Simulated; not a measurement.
# AlIn2N3: interstitial Li, part 3 of 4

Aim: put interstitial Li into a supercell of AlIn2N3 (Cmc2_1 host), relax it, and see where its spin, its levels and any extra charge sit.

DFT PBE, scalar-relativistic, plane waves, PAW.

## 5. Energy-resolved densities of the defect cell

input.yaml reads:

```yaml
crystal:
  lattice:
    - [5.148102, 2.962873, 5.500038]
    - [5.148102, -2.962873, -5.500038]
    - [-5.148102, 8.888619, -5.500038]
  atoms:
    - { symbol: Al, position: [0.8268113691, 0.0058368513, 0.832886259] }
    - { symbol: Al, position: [0.077482201, 0.5061980475, 0.5839242573] }
    - { symbol: Al, position: [0.3195771642, 0.0116687444, 0.3314757358] }
    - { symbol: Al, position: [0.5791820407, 0.5036507238, 0.0830704305] }
    - { symbol: Al, position: [0.5417226879, 0.256293003, 0.7982566098] }
    - { symbol: Al, position: [0.0421838278, 0.2563417893, 0.2987538874] }
    - { symbol: Al, position: [0.7968411641, 0.754396098, 0.5514755777] }
    - { symbol: Al, position: [0.2976183435, 0.7564935735, 0.0543490799] }
    - { symbol: In, position: [0.7530490304, 0.1849773666, 0.6002067323] }
    - { symbol: In, position: [0.4971364219, 0.667267862, 0.843692651] }
    - { symbol: In, position: [0.2449793893, 0.1651794283, 0.088412054] }
    - { symbol: In, position: [0.9989834539, 0.6683460124, 0.3418123443] }
    - { symbol: In, position: [0.1761730662, 0.3463116352, 0.8437004168] }
    - { symbol: In, position: [0.4150030944, 0.8468988197, 0.6001984349] }
    - { symbol: In, position: [0.6732397721, 0.3425918841, 0.3418029345] }
    - { symbol: In, position: [0.9229939004, 0.8432041, 0.0884230056] }
    - { symbol: In, position: [0.8761496746, 0.5985522411, 0.795937988] }
    - { symbol: In, position: [0.11892473, 0.0950054746, 0.5421435637] }
    - { symbol: In, position: [0.3636728282, 0.5755584783, 0.2827529468] }
    - { symbol: In, position: [0.6231161695, 0.0949802009, 0.0399376556] }
    - { symbol: In, position: [0.197157283, 0.9195580074, 0.7959211574] }
    - { symbol: In, position: [0.446892107, 0.4229617988, 0.5421357933] }
    - { symbol: In, position: [0.7069690782, 0.9188438541, 0.2827603282] }
    - { symbol: In, position: [0.9447138503, 0.4165919546, 0.0399514219] }
    - { symbol: "N", position: [0.3410235878, 0.956620184, 0.9981499541] }
    - { symbol: "N", position: [0.5896166569, 0.4591273873, 0.7445164736] }
    - { symbol: "N", position: [0.8269813123, 0.9581072457, 0.4927444426] }
    - { symbol: "N", position: [0.0835191094, 0.4558536095, 0.2431131031] }
    - { symbol: "N", position: [0.0412961067, 0.656894906, 0.9981645617] }
    - { symbol: "N", position: [0.2851537081, 0.1546817824, 0.744520266] }
    - { symbol: "N", position: [0.5343969168, 0.6655213495, 0.4927357345] }
    - { symbol: "N", position: [0.7870276033, 0.1593475209, 0.2431016817] }
    - { symbol: "N", position: [0.9860393249, 0.4127005325, 0.6932231634] }
    - { symbol: "N", position: [0.7298714104, 0.9057777238, 0.9378944978] }
    - { symbol: "N", position: [0.4822045745, 0.40051388, 0.1869555165] }
    - { symbol: "N", position: [0.2322009877, 0.9087022327, 0.4402491214] }
    - { symbol: "N", position: [0.0318627199, 0.2077927485, 0.9379026949] }
    - { symbol: "N", position: [0.2802797467, 0.7069449076, 0.6932192897] }
    - { symbol: "N", position: [0.5313204792, 0.2078061809, 0.4402441883] }
    - { symbol: "N", position: [0.7862039214, 0.7045090831, 0.1869561489] }
    - { symbol: "N", position: [0.6490465118, 0.3310639026, 0.9803460862] }
    - { symbol: "N", position: [0.1493153968, 0.3323173465, 0.4818769648] }
    - { symbol: "N", position: [0.9004856518, 0.8322085385, 0.7329211567] }
    - { symbol: "N", position: [0.4077618434, 0.8331941504, 0.2411866147] }
    - { symbol: "N", position: [0.6437369226, 0.0825352256, 0.7265175157] }
    - { symbol: "N", position: [0.3970115632, 0.5828270934, 0.9800764546] }
    - { symbol: "N", position: [0.1407337498, 0.0829049644, 0.2238675116] }
    - { symbol: "N", position: [0.8945834198, 0.5817128368, 0.4765462732] }
    - { symbol: Li, position: [0.5532836054, 0.8807113572, 0.4342302968] }
magnetization:
  spin_polarized: true
basis:
  ecutwfc: 420
  fft_grid_basis: typed
kpoints:
  mp_grid: { grid: [2, 2, 2] }
hamiltonian:
  xc: pbe
  pseudopotentials: { kind: paw }
scf:
  occupations: { method: gaussian, width: 0.05 }
  n_extra_bands: 18
output:
  forces: true
  stress: false
  eigenvalues: true
  bader: false
  write_density: false
  volumetric_format: npy
  populations: true
  band_densities:
    - { e_range: [-0.25, 0.25] }
    - { e_range: [-1.2, 0.0] }
    - { e_range: [0.0, 1.2] }
  dos:
    e_range: [-30, 8]
    de: 0.02
    method: { smearing: { sigma: 0.03, scheme: gaussian } }
    projected: { site_lists: { Al: [Al], In: [In], Li: [Li], "N": ["N"] } }
checkpoint:
  read: start.run
  write: ck
  compress: false
  write_wavefunctions: false
  write_every: 100000
```

On the command line:

```console
$ dft run input.yaml --threads 4 --pin off --max-ram 10240MiB --backend cpu --events-out ev --progress --plain --runs-dir out
```

Log, shortened:

```text
Warning: at least one further symmetry operation maps every atom of the structure, as the run holds it, onto an atom to within 3.88e-5 (fractional), and is not used: no operation is sought that the atoms, as the run holds them, miss by more than 2.00e-5, twice crystal.symmetry.tolerance [...]
Warning: checkpoint.read: spin seed differs: saved d30d827242f9…, current 4e2197ed297b…; the loaded state replaces the seed-built initial guess (but the starting_ns of a DFT+U solve that opens without the state's occupation matrices), so the run may converge into the producing seed's [...]
Warning: RAYON_NUM_THREADS=4 ignored (pool sized by the plan → 4); use --threads N
[...]
    37      N      5.8874     0.0000
    38      N      5.8861     0.0000
    39      N      5.8872     0.0000
    40      N      5.9280     0.0000
    41      N      5.9215     0.0000
    42      N      5.9298     0.0000
    43      N      5.9532     0.0000
    44      N      5.9215     0.0000
    45      N      5.9255     0.0000
    46      N      5.9347     0.0000
    47      N      5.9268     0.0000
    48     Li      2.2098     0.0000
  spilling = 0.003423 (of n_electrons = 355.000000)
--- Band densities, each state counted as filled ---
  window                                       electrons  max residual (eV)  cut levels
  e_range: [-0.25, 0.25]             1.000000 + 1.000000             1.1e-6           0
  e_range: [-1.2, 0]                 0.250000 + 0.250000             2.8e-6           0
  e_range: [0, 1.2]                  5.000000 + 5.000000             2.9e-6           0
```

It took 76 s on 4 threads of Intel Xeon 6975P-C (Granite Rapids), shared host; peak memory 4 GiB.

A state near the Fermi level.

The state is spread through the supercell, as for a shallow or band-like state: about 25 % lies on the atoms within 3.2 Å of the site, which are 25 % of all atoms.
Its character is N 2p (35 %), N 2s (25 %) and In 5s (20 %).
The perfect supercell's gap is 0.9 eV at this level.

[end of part 3 of 4]
